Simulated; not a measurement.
# Excited configurations of Bi

How tightly is the outer electron of Bi held in higher orbitals? Ground state, ion and excited configurations are run in turn.

The numbers are computed with a radial shooting solver on a logarithmic mesh, Libxc functionals (Dirac Kohn-Sham, LDA (Slater exchange, Perdew-Wang correlation), spin-unpolarised, spherical densities, finite nucleus; open shells fill j = l - 1/2 first), except any that are marked as measured or tabulated.

### Step 1. What is computed

- element: bismuth (Z = 83)
- charge: 0
- electrons: 83
- configuration: [Hg] 6p3
- nuclear rms radius: 5.5211 fm

### Step 2. Ground configuration: [Hg] 6p3

The run's settings:

```text
Z 83
configuration [Hg] 6p3
relativity Dirac
functional lda,pw
spin unpolarised
j_filling energy
nucleus finite rms 5.5211 fm
c 137.035999084
```

### Step 3. The ion: [Hg] 6p2

Settings, as their differences from step 2:

```diff
@@ -1,3 +1,3 @@
 Z 83
-configuration [Hg] 6p3
+configuration [Hg] 6p2
 relativity Dirac
```

### Step 4. Outer electron in 5f: [Hg] 6p2 5f1

Settings, as their differences from step 3:

```diff
@@ -1,3 +1,3 @@
 Z 83
-configuration [Hg] 6p2
+configuration [Hg] 6p2 5f1
 relativity Dirac
```

### Step 5. Outer electron in 6d: [Hg] 6p2 6d1

Settings, as their differences from step 4:

```diff
@@ -1,3 +1,3 @@
 Z 83
-configuration [Hg] 6p2 5f1
+configuration [Hg] 6p2 6d1
 relativity Dirac
```

### Step 6. Outer electron in 6f: [Hg] 6p2 6f1

Settings, as their differences from step 5:

```diff
@@ -1,3 +1,3 @@
 Z 83
-configuration [Hg] 6p2 6d1
+configuration [Hg] 6p2 6f1
 relativity Dirac
```

### Step 7. Outer electron in 7s: [Hg] 6p2 7s1

Settings, as their differences from step 6:

```diff
@@ -1,3 +1,3 @@
 Z 83
-configuration [Hg] 6p2 6f1
+configuration [Hg] 6p2 7s1
 relativity Dirac
```

### Step 8. Outer electron in 7p: [Hg] 6p2 7p1

Settings, as their differences from step 7:

```diff
@@ -1,3 +1,3 @@
 Z 83
-configuration [Hg] 6p2 7s1
+configuration [Hg] 6p2 7p1
 relativity Dirac
```

### Step 9. Outer electron in 7d: [Hg] 6p2 7d1

Settings, as their differences from step 8:

```diff
@@ -1,3 +1,3 @@
 Z 83
-configuration [Hg] 6p2 7p1
+configuration [Hg] 6p2 7d1
 relativity Dirac
```

### Step 10. Outer electron in 7f: [Hg] 6p2 7f1

Settings, as their differences from step 9:

```diff
@@ -1,3 +1,3 @@
 Z 83
-configuration [Hg] 6p2 7d1
+configuration [Hg] 6p2 7f1
 relativity Dirac
```

**Question.** What will these runs give? Wanted: for each run, outer orbital; excitation; binding; n*; quantum defect; <r>.

The runs gave:

```csv
outer orbital,excitation (eV),binding (eV),n*,quantum defect,<r> (bohr)
5f,6.224,0.916,3.854,1.146,17.32
6d,5.294,1.847,2.714,3.286,8.372
6f,6.505,0.635,4.629,1.371,29.23
7s,3.811,3.329,2.022,4.978,6.589
7p,4.895,2.246,2.461,4.539,8.727
7d,6.000,1.141,3.454,3.546,16.57
7f,6.680,0.461,5.435,1.565,43.75
```

**Reading.** Binding is E(ion) − E, and n* = 1/√(2·binding) in atomic units. The Δ-SCF energy to the ion that was run is 7.141 eV (NIST's first ionisation energy, to the ion's ground state: 7.286 eV, measured). Mean quantum defects: f 1.36, d 3.42, s 4.98, p 4.54. They fall with l, since high-l orbitals stay out of the core. Self-interaction in the functional shifts them, so they are the method's values and not measured ones. Spin polarisation and multiplet splitting are left out, so open shells lie too high by an amount that depends on their filling.

**Sources of the measured values.**

NIST reports: ionisation energy of Bi 7.28552 eV.

Run times: 9 timed runs behind this needed 0.19 to 0.23 s of wall time each (median 0.2 s), on one thread (processor not recorded).
